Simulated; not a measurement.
**SiC: interstitial O**

Aim: put interstitial O into a supercell of SiC, relax it, and see where its spin, its levels and any extra charge sit.

Method: DFT PBE, scalar-relativistic, plane waves, PAW.

**1. The system as given**

The structure is cubic, space group F-43m (No. 216). Conventional cell: a = 4.358 Å, b = 4.358 Å, c = 4.358 Å, α = 90.00°, β = 90.00°, γ = 90.00°. Around Si (site symmetry -43m) lie 4 C at 1.89 Å. C (site symmetry -43m) is surrounded by 4 Si at 1.89 Å.

As a file:

```
Si C
1.0
     0.00000    6.53700    6.53700
     6.53700    0.00000    6.53700
     6.53700    6.53700    0.00000
Si C
27 27
Cartesian
  0.0000 0.0000 0.0000
  2.1790 2.1790 0.0000
  4.3580 4.3580 0.0000
  2.1790 0.0000 2.1790
  4.3580 2.1790 2.1790
  6.5370 4.3580 2.1790
  4.3580 0.0000 4.3580
  6.5370 2.1790 4.3580
  8.7160 4.3580 4.3580
  0.0000 2.1790 2.1790
  2.1790 4.3580 2.1790
  4.3580 6.5370 2.1790
  2.1790 2.1790 4.3580
  4.3580 4.3580 4.3580
  6.5370 6.5370 4.3580
  4.3580 2.1790 6.5370
  6.5370 4.3580 6.5370
  8.7160 6.5370 6.5370
  0.0000 4.3580 4.3580
  2.1790 6.5370 4.3580
  4.3580 8.7160 4.3580
  2.1790 4.3580 6.5370
  4.3580 6.5370 6.5370
  6.5370 8.7160 6.5370
  4.3580 4.3580 8.7160
  6.5370 6.5370 8.7160
  8.7160 8.7160 8.7160
  1.0895 1.0895 1.0895
  3.2685 3.2685 1.0895
  5.4475 5.4475 1.0895
  3.2685 1.0895 3.2685
  5.4475 3.2685 3.2685
  7.6265 5.4475 3.2685
  5.4475 1.0895 5.4475
  7.6265 3.2685 5.4475
  9.8055 5.4475 5.4475
  1.0895 3.2685 3.2685
  3.2685 5.4475 3.2685
  5.4475 7.6265 3.2685
  3.2685 3.2685 5.4475
  5.4475 5.4475 5.4475
  7.6265 7.6265 5.4475
  5.4475 3.2685 7.6265
  7.6265 5.4475 7.6265
  9.8055 7.6265 7.6265
  1.0895 5.4475 5.4475
  3.2685 7.6265 5.4475
  5.4475 9.8055 5.4475
  3.2685 5.4475 7.6265
  5.4475 7.6265 7.6265
  7.6265 9.8055 7.6265
  5.4475 5.4475 9.8055
  7.6265 7.6265 9.8055
  9.8055 9.8055 9.8055
```

The runs take a perfect supercell of 54 atoms; the defect goes to fractional position (0.167, 0.833, 0.833).

**2. The perfect supercell**

File input.yaml:

```yaml
crystal:
  lattice:
    - [0.0, 6.537, 6.537]
    - [6.537, 0.0, 6.537]
    - [6.537, 6.537, 0.0]
  atoms:
    - { symbol: Si, position: [0.0, 0.0, 0.0] }
    - { symbol: Si, position: [0.0, 0.0, 0.333333] }
    - { symbol: Si, position: [0.0, 0.0, 0.666667] }
    - { symbol: Si, position: [0.0, 0.333333, 0.0] }
    - { symbol: Si, position: [0.0, 0.333333, 0.333333] }
    - { symbol: Si, position: [0.0, 0.333333, 0.666667] }
    - { symbol: Si, position: [0.0, 0.666667, 0.0] }
    - { symbol: Si, position: [0.0, 0.666667, 0.333333] }
    - { symbol: Si, position: [0.0, 0.666667, 0.666667] }
    - { symbol: Si, position: [0.333333, 0.0, 0.0] }
    - { symbol: Si, position: [0.333333, 0.0, 0.333333] }
    - { symbol: Si, position: [0.333333, 0.0, 0.666667] }
    - { symbol: Si, position: [0.333333, 0.333333, 0.0] }
    - { symbol: Si, position: [0.333333, 0.333333, 0.333333] }
    - { symbol: Si, position: [0.333333, 0.333333, 0.666667] }
    - { symbol: Si, position: [0.333333, 0.666667, 0.0] }
    - { symbol: Si, position: [0.333333, 0.666667, 0.333333] }
    - { symbol: Si, position: [0.333333, 0.666667, 0.666667] }
    - { symbol: Si, position: [0.666667, 0.0, 0.0] }
    - { symbol: Si, position: [0.666667, 0.0, 0.333333] }
    - { symbol: Si, position: [0.666667, 0.0, 0.666667] }
    - { symbol: Si, position: [0.666667, 0.333333, 0.0] }
    - { symbol: Si, position: [0.666667, 0.333333, 0.333333] }
    - { symbol: Si, position: [0.666667, 0.333333, 0.666667] }
    - { symbol: Si, position: [0.666667, 0.666667, 0.0] }
    - { symbol: Si, position: [0.666667, 0.666667, 0.333333] }
    - { symbol: Si, position: [0.666667, 0.666667, 0.666667] }
    - { symbol: C, position: [0.083333, 0.083333, 0.083333] }
    - { symbol: C, position: [0.083333, 0.083333, 0.416667] }
    - { symbol: C, position: [0.083333, 0.083333, 0.75] }
    - { symbol: C, position: [0.083333, 0.416667, 0.083333] }
    - { symbol: C, position: [0.083333, 0.416667, 0.416667] }
    - { symbol: C, position: [0.083333, 0.416667, 0.75] }
    - { symbol: C, position: [0.083333, 0.75, 0.083333] }
    - { symbol: C, position: [0.083333, 0.75, 0.416667] }
    - { symbol: C, position: [0.083333, 0.75, 0.75] }
    - { symbol: C, position: [0.416667, 0.083333, 0.083333] }
    - { symbol: C, position: [0.416667, 0.083333, 0.416667] }
    - { symbol: C, position: [0.416667, 0.083333, 0.75] }
    - { symbol: C, position: [0.416667, 0.416667, 0.083333] }
    - { symbol: C, position: [0.416667, 0.416667, 0.416667] }
    - { symbol: C, position: [0.416667, 0.416667, 0.75] }
    - { symbol: C, position: [0.416667, 0.75, 0.083333] }
    - { symbol: C, position: [0.416667, 0.75, 0.416667] }
    - { symbol: C, position: [0.416667, 0.75, 0.75] }
    - { symbol: C, position: [0.75, 0.083333, 0.083333] }
    - { symbol: C, position: [0.75, 0.083333, 0.416667] }
    - { symbol: C, position: [0.75, 0.083333, 0.75] }
    - { symbol: C, position: [0.75, 0.416667, 0.083333] }
    - { symbol: C, position: [0.75, 0.416667, 0.416667] }
    - { symbol: C, position: [0.75, 0.416667, 0.75] }
    - { symbol: C, position: [0.75, 0.75, 0.083333] }
    - { symbol: C, position: [0.75, 0.75, 0.416667] }
    - { symbol: C, position: [0.75, 0.75, 0.75] }
basis:
  ecutwfc: 420
  fft_grid_basis: typed
kpoints:
  mp_grid: { grid: [2, 2, 2] }
hamiltonian:
  xc: pbe
  pseudopotentials: { kind: paw }
scf:
  occupations: { method: gaussian, width: 0.05 }
output:
  forces: true
  stress: false
  eigenvalues: true
  bader: false
  write_density: true
  volumetric_format: npy
```

The run is started by

```sh
dft run input.yaml --threads 4 --pin off --max-ram 10240MiB --backend cpu --events-out ev --progress --plain --runs-dir out
```

Log, cut to the lines that bear on the results:

```text
Warning: the atoms were moved onto the symmetric positions of the space group found under crystal.symmetry.tolerance 1.0e-5 (fractional; no operation is sought that the atoms, as they stand in a round, miss by more than twice it, and no atom is moved by as much as it), and the run uses [...]
Warning: RAYON_NUM_THREADS=4 ignored (pool sized by the plan → 4); use --threads N
[...]
Pseudopotentials: kind: paw
Pseudopotential: Si, paw, valence charge 4, recommended cutoff 420 eV (normal), Si.paw
Pseudopotential: C, paw, valence charge 4, recommended cutoff 420 eV (normal), C.paw
Functional definition: PBE
[...]
Crystal: 54 atoms, lattice volume = 558.683 Å³
Basis set: ecut = 420 eV, 10969 PW (Γ), exchange–correlation on 128×128×128 points (8 copies of the dense FFT grid, shifted against one another)
[...]
k-points: 3 of 8
[...]
SCF iter   1: F=—  HF=-23952.952227 eV  |F-HF|=—  |Δ(HF+E_count)|=         —  Δρ=1.66e-3  dr2=1.30e-2  ethr=1.77e-3  ⟨swp⟩=6.0  Hψ=2235  notcnv=0  defer=33
[...]
SCF iter   6: F=-23952.955833 eV  HF=-23952.955833 eV  |F-HF|=8.77e-10  |Δ(HF+E_count)|=   3.90e-7  Δρ=7.92e-7  dr2=3.63e-9  ethr=4.63e-11  ⟨swp⟩=8.0  Hψ=1447  notcnv=0
[...]
SCF converged after 6 iterations
Free energy (F): -23952.955833 eV
[...]
E sigma→0 (E₀):  -23952.955833 eV
Fermi energy:    10.163860 eV
[...]
--- Forces (eV/Å), atoms counted from 1 ---
  atom   1  Si     0.00000000    -0.00000000     0.00000000
  atom   2  Si     0.00000000    -0.00000000    -0.00000000
  atom   3  Si     0.00000000    -0.00000000    -0.00000000
  atom   4  Si     0.00000000    -0.00000000     0.00000000
  atom   5  Si     0.00000000    -0.00000000     0.00000000
  atom   6  Si     0.00000000    -0.00000000     0.00000000
  atom   7  Si     0.00000000    -0.00000000     0.00000000
  atom   8  Si     0.00000000    -0.00000000     0.00000000
[...]
--- Band table (eV) ---
[...]
```

Wall time 3.5 s (4 threads of Arm Neoverse V2, shared host); peak memory 1.7 GiB.

**3. Relaxing the defect cell**


Edit input.yaml of step 2 so:

```diff
@@ -6,5 +6,5 @@
   atoms:
-    - { symbol: Si, position: [0.0, 0.0, 0.0] }
+    - { symbol: Si, position: [0.0034448448, -0.0070766933, 0.0020727806] }
     - { symbol: Si, position: [0.0, 0.0, 0.333333] }
-    - { symbol: Si, position: [0.0, 0.0, 0.666667] }
+    - { symbol: Si, position: [-0.0058389058, -0.0011708936, 0.6662507152] }
     - { symbol: Si, position: [0.0, 0.333333, 0.0] }
@@ -12,3 +12,3 @@
     - { symbol: Si, position: [0.0, 0.333333, 0.666667] }
-    - { symbol: Si, position: [0.0, 0.666667, 0.0] }
+    - { symbol: Si, position: [-0.0065734562, 0.6741153472, 0.0006761728] }
     - { symbol: Si, position: [0.0, 0.666667, 0.333333] }
@@ -17,3 +17,3 @@
     - { symbol: Si, position: [0.333333, 0.0, 0.333333] }
-    - { symbol: Si, position: [0.333333, 0.0, 0.666667] }
+    - { symbol: Si, position: [0.3317603436, -0.0024181063, 0.6717646262] }
     - { symbol: Si, position: [0.333333, 0.333333, 0.0] }
@@ -21,5 +21,5 @@
     - { symbol: Si, position: [0.333333, 0.333333, 0.666667] }
-    - { symbol: Si, position: [0.333333, 0.666667, 0.0] }
+    - { symbol: Si, position: [0.3293495716, 0.6677950515, 0.0024062366] }
     - { symbol: Si, position: [0.333333, 0.666667, 0.333333] }
-    - { symbol: Si, position: [0.333333, 0.666667, 0.666667] }
+    - { symbol: Si, position: [0.3325288993, 0.665242668, 0.6676356796] }
     - { symbol: Si, position: [0.666667, 0.0, 0.0] }
@@ -35,3 +35,3 @@
     - { symbol: C, position: [0.083333, 0.083333, 0.416667] }
-    - { symbol: C, position: [0.083333, 0.083333, 0.75] }
+    - { symbol: C, position: [0.0832757162, 0.0858015122, 0.7526122866], spin: 0.5 }
     - { symbol: C, position: [0.083333, 0.416667, 0.083333] }
@@ -39,5 +39,5 @@
     - { symbol: C, position: [0.083333, 0.416667, 0.75] }
-    - { symbol: C, position: [0.083333, 0.75, 0.083333] }
+    - { symbol: C, position: [0.0817292886, 0.7501248607, 0.0799987227], spin: 0.5 }
     - { symbol: C, position: [0.083333, 0.75, 0.416667] }
-    - { symbol: C, position: [0.083333, 0.75, 0.75] }
+    - { symbol: C, position: [0.0896672942, 0.7457883181, 0.7423117003], spin: 0.5 }
     - { symbol: C, position: [0.416667, 0.083333, 0.083333] }
@@ -50,3 +50,3 @@
     - { symbol: C, position: [0.416667, 0.75, 0.416667] }
-    - { symbol: C, position: [0.416667, 0.75, 0.75] }
+    - { symbol: C, position: [0.4233169811, 0.7468590282, 0.7560101263], spin: 0.5 }
     - { symbol: C, position: [0.75, 0.083333, 0.083333] }
@@ -60,2 +60,5 @@
     - { symbol: C, position: [0.75, 0.75, 0.75] }
+    - { symbol: O, position: [0.167231927, 0.8313743145, 0.8345264757], spin: 0.5 }
+magnetization:
+  spin_polarized: true
 basis:
@@ -73,5 +76,10 @@
   stress: false
-  eigenvalues: true
+  eigenvalues: false
   bader: false
-  write_density: true
+  write_density: false
   volumetric_format: npy
+  populations: true
+relax:
+  adjacent_minimum: "off"
+  max_steps: 30
+  f_tol: 0.05
```

The run is started by

```sh
dft run input.yaml --threads 4 --pin off --max-ram 10240MiB --backend cpu --events-out ev --progress --plain --runs-dir out
```

Log:

```text
settings of this run that can trade accuracy for cost: output.eigenvalues: false. Do not mix this run's numbers with those of runs without the same settings; the input reference describes each key
Warning: RAYON_NUM_THREADS=4 ignored (pool sized by the plan → 4); use --threads N
Engine: dft, aarch64-unknown-linux-gnu
[... 3 set-up lines as earlier in the session ...]
Pseudopotential: O, paw, valence charge 6, recommended cutoff 420 eV (normal), O.paw
[... 1 set-up line as earlier in the session ...]
  parameter kappa = 0.804
  parameter beta = 0.06672455060314922
  exchange = pbe_x(kappa = kappa, mu = beta*pi^2/3)
  correlation = pbe_c(beta = beta)
Crystal: 55 atoms, lattice volume = 558.683 Å³
Basis set: ecut = 420 eV, 10969 PW (Γ), exchange–correlation on 128×128×128 points (8 copies of the dense FFT grid, shifted against one another)
Bands: 168, of which v1, the nominal top of the filled ones, is band 111 counted from 1 (110 counted from 0)
Symmetry: 1 space group operations
Space group: P1 (ITA 1), of the structure as read, at distance tolerance 8.2e-5 Å
Magnetic group: BNS 1.1 (UNI 1), of the structure as read, at distance tolerance 8.2e-5 Å
k-points: 8
Non-local potential: Si, projectors of the file, l = 0: 2, l = 1: 2, l = 2: 2
Non-local potential: C, projectors of the file, l = 0: 2, l = 1: 2, l = 2: 1
Non-local potential: O, projectors of the file, l = 0: 2, l = 1: 2, l = 2: 1
PAW form: soft (Blöchl's): semilocal exchange-correlation on the pseudo side does not see the compensation charge
PAW one-centre angular grid: Si, 110 points (default); XC on 64 Gauss nodes
PAW one-centre angular grid: C, 110 points (default); XC on 64 Gauss nodes
PAW one-centre angular grid: O, 110 points (default); XC on 64 Gauss nodes
Initial density: superposition of atomic densities (chi_scale 0.1, normalization cell, long waves kept (reshape's long-wave potential 0.46 eV rms))
Starting moments: Σ|m| = 2.5 μB on 5 of 55 sites
Initial wavefunctions: pseudopotential atomic-orbital guess
Functional: x = pbe(κ = 0.804, μ = 0.2195149727645171), c = pbe(β = 0.06672455060314922)
SCF iter   1: F=—  HF=-24564.972529 eV  |F-HF|=—  |Δ(HF+E_count)|=         —  Δρ=8.65e-2 (↑8.53e-2 ↓8.65e-2)  dr2=2.41e2  dr2_m=1.94e-1  M=1.003 μB ∫|m|=1.139 μB  β_m=0.30  ethr=3.10e-3  ⟨swp⟩=5.8  Hψ=11920  notcnv=0  defer=405
preconditioner: auto → Kerker (q_TF=auto, 2.339 Å⁻¹)  [metal: Δε(μ)=0.009 eV  Ē_g=12.888 eV  σ=0.050 eV  W_gap=0.10  n_scr=112 (ndim 8)  ℏωp=23.4 eV  f_vac=0.000  D(μ)=25.22/eV (n_scr^D=228)]
spin=Collinear: Kerker preconditioning applied to the charge; magnetization (m = ρ↑ − ρ↓) channel mixes plain (no charge-response kernel on spin).
SCF iter   2: F=—  HF=-24528.902487 eV  |F-HF|=—  |Δ(HF+E_count)|=    3.61e1  Δρ=5.08e-2 (↑5.08e-2 ↓4.84e-2)  dr2=6.71e1  dr2_m=3.15e-1  M=1.963 μB ∫|m|=2.006 μB  β_m=0.30  ethr=3.10e-3  ⟨swp⟩=3.9  Hψ=5453  notcnv=0  defer=766
preconditioner: auto → Resta (q_TF=auto, 2.339 Å⁻¹)  ε∞=4.5  [insulator: Δε(μ)=0.064 eV  Ē_g=12.587 eV  σ=0.050 eV  W_gap=0.60  n_scr=112 (ndim 8)  ℏωp=23.4 eV  f_vac=0.000  D(μ)=3.20/eV (n_scr^D=14)  ε∞_Penn≈4.5]
spin=Collinear: Resta preconditioning applied to the charge; magnetization (m = ρ↑ − ρ↓) channel mixes plain (no charge-response kernel on spin).
SCF iter   3: F=—  HF=-24512.596363 eV  |F-HF|=—  |Δ(HF+E_count)|=    1.63e1  Δρ=2.49e-2 (↑2.12e-2 ↓2.49e-2)  dr2=1.88e1  dr2_m=1.72e-1  M=2.069 μB ∫|m|=2.086 μB  β_m=0.30  ethr=3.10e-3  ⟨swp⟩=2.9  Hψ=5077  notcnv=0  defer=800
SCF iter   4: F=—  HF=-24509.444775 eV  |F-HF|=—  |Δ(HF+E_count)|=    3.15e0  Δρ=1.32e-2 (↑1.32e-2 ↓1.23e-2)  dr2=3.05e0  dr2_m=7.92e-2  M=1.998 μB ∫|m|=2.043 μB  β_m=0.30  ethr=3.10e-3  ⟨swp⟩=2.9  Hψ=4427  notcnv=0  defer=800
[... 134 lines left out ...]
    - { symbol: C, position: [0.08560750513421364, 0.08014849073575489, 0.4155707544756253] }
    - { symbol: C, position: [0.08125693296121607, 0.10966261257797118, 0.7279912235473045] }
    - { symbol: C, position: [0.0881902065906228, 0.40244289975968794, 0.08248188456367647] }
    - { symbol: C, position: [0.08641750412783764, 0.4184088494510152, 0.408867566990075] }
    - { symbol: C, position: [0.08349584531752435, 0.42083309206724157, 0.7454601952194169] }
    - { symbol: C, position: [0.10342541075890527, 0.6919926032707784, 0.10149490840633185] }
    - { symbol: C, position: [0.08390174582330545, 0.7512618745348489, 0.41434490832524745] }
    - { symbol: C, position: [0.08500383557355845, 0.7480984151469452, 0.7502429124478689] }
    - { symbol: C, position: [0.42102680095321054, 0.07663297580298134, 0.08200595883055928] }
    - { symbol: C, position: [0.41842002832929265, 0.08054421713802212, 0.415810384288195] }
    - { symbol: C, position: [0.41692169004909063, 0.08364923694771498, 0.7482300747155095] }
    - { symbol: C, position: [0.4253180448771471, 0.40397060052885125, 0.08277535180619688] }
    - { symbol: C, position: [0.4178148681892907, 0.4157408330836807, 0.41444199628261064] }
    - { symbol: C, position: [0.41857638264437724, 0.4147736659828646, 0.7485768887266412] }
    - { symbol: C, position: [0.41708330035305685, 0.7473066885526932, 0.0819699844786057] }
    - { symbol: C, position: [0.4187863469758885, 0.7472678020103385, 0.4158799410850714] }
    - { symbol: C, position: [0.4144389902324547, 0.749760121120472, 0.751604843283964] }
    - { symbol: C, position: [0.7469091222234697, 0.08948487991735876, 0.08157313694202473] }
    - { symbol: C, position: [0.7507159803313217, 0.08426500531361342, 0.414933624385406] }
    - { symbol: C, position: [0.7519911692134247, 0.08353869906952444, 0.7484187347115634] }
    - { symbol: C, position: [0.7510714451054783, 0.4180105603854678, 0.08031006238628424] }
    - { symbol: C, position: [0.7524727321712094, 0.415764298470232, 0.4144510843439314] }
    - { symbol: C, position: [0.7495882467980753, 0.42179757232397985, 0.7455291927856443] }
    - { symbol: C, position: [0.755381577604868, 0.7473344138011162, 0.0818805413077821] }
    - { symbol: C, position: [0.7500562324206907, 0.7519905268771572, 0.41455479392652383] }
    - { symbol: C, position: [0.7503505718713186, 0.7518534190779955, 0.7479040892532601] }
    - { symbol: O, position: [0.07546252162952183, 0.8580770474824567, 0.9692725747932114] }
--- Löwdin populations: 55 sites ---
  site symbol       q [e]    m [muB]
     0     Si      2.7554    -0.0000
     1     Si      2.9358     0.0000
     2     Si      2.9347    -0.0000
     3     Si      2.9396     0.0000
     4     Si      2.9317    -0.0000
     5     Si      2.9292    -0.0000
     6     Si      2.8840    -0.0000
     7     Si      2.9478     0.0000
     8     Si      2.9477     0.0000
     9     Si      2.9379     0.0000
    10     Si      2.9440     0.0000
    11     Si      2.9369     0.0000
    12     Si      2.9311     0.0000
    13     Si      2.9309     0.0000
    14     Si      2.9441     0.0000
    15     Si      2.9017     0.0000
    16     Si      2.9435     0.0000
    17     Si      2.9473     0.0000
    18     Si      2.9374    -0.0000
    19     Si      2.9351    -0.0000
    20     Si      2.9429     0.0000
    21     Si      2.9373    -0.0000
    22     Si      2.9446     0.0000
    23     Si      2.9445    -0.0000
    24     Si      2.9472     0.0000
    25     Si      2.9434    -0.0000
    26     Si      2.9490    -0.0000
    27      C      5.0080    -0.0000
    28      C      4.9778     0.0000
    29      C      4.9807    -0.0000
    30      C      5.0050     0.0000
    31      C      4.9930    -0.0000
    32      C      4.9847    -0.0000
    33      C      4.5891    -0.0000
    34      C      4.9836    -0.0000
    35      C      4.9660     0.0000
    36      C      4.9770    -0.0000
    37      C      4.9777    -0.0000
    38      C      4.9776    -0.0000
    39      C      5.0036    -0.0000
    40      C      4.9778    -0.0000
    41      C      4.9783    -0.0000
    42      C      4.9746    -0.0000
    43      C      4.9782    -0.0000
    44      C      4.9659    -0.0000
    45      C      5.0096     0.0000
    46      C      4.9804    -0.0000
    47      C      4.9766     0.0000
    48      C      4.9817    -0.0000
    49      C      4.9777     0.0000
    50      C      4.9842     0.0000
    51      C      4.9732     0.0000
    52      C      4.9826     0.0000
    53      C      4.9797    -0.0000
    54      O      6.5362     0.0000
  spilling = 0.009977 (of n_electrons = 222.000000)
settings of this run that can trade accuracy for cost: output.eigenvalues: false. Do not mix this run's numbers with those of runs without the same settings; the input reference describes each key
```

Wall time 7.2 min (4 threads of Arm Neoverse V2, shared host); peak memory 3 GiB.

```csv
step,energy from step 1 (eV),largest force component (eV/Å)
1,0.000,2.815
2,-0.993,1.613
3,-1.450,3.093
4,-2.113,3.759
5,-3.037,3.536
6,-4.164,3.640
7,-5.775,3.633
8,-7.041,0.757
9,-7.135,0.576
10,-7.165,0.495
11,-7.179,0.105
12,-7.180,0.041
13,-7.180,0.054
14,-7.180,0.005
15,-7.180,0.010
16,-7.180,0.023
17,-7.180,0.111
18,-7.180,0.050
```

(Continued in part 2 of 3.)
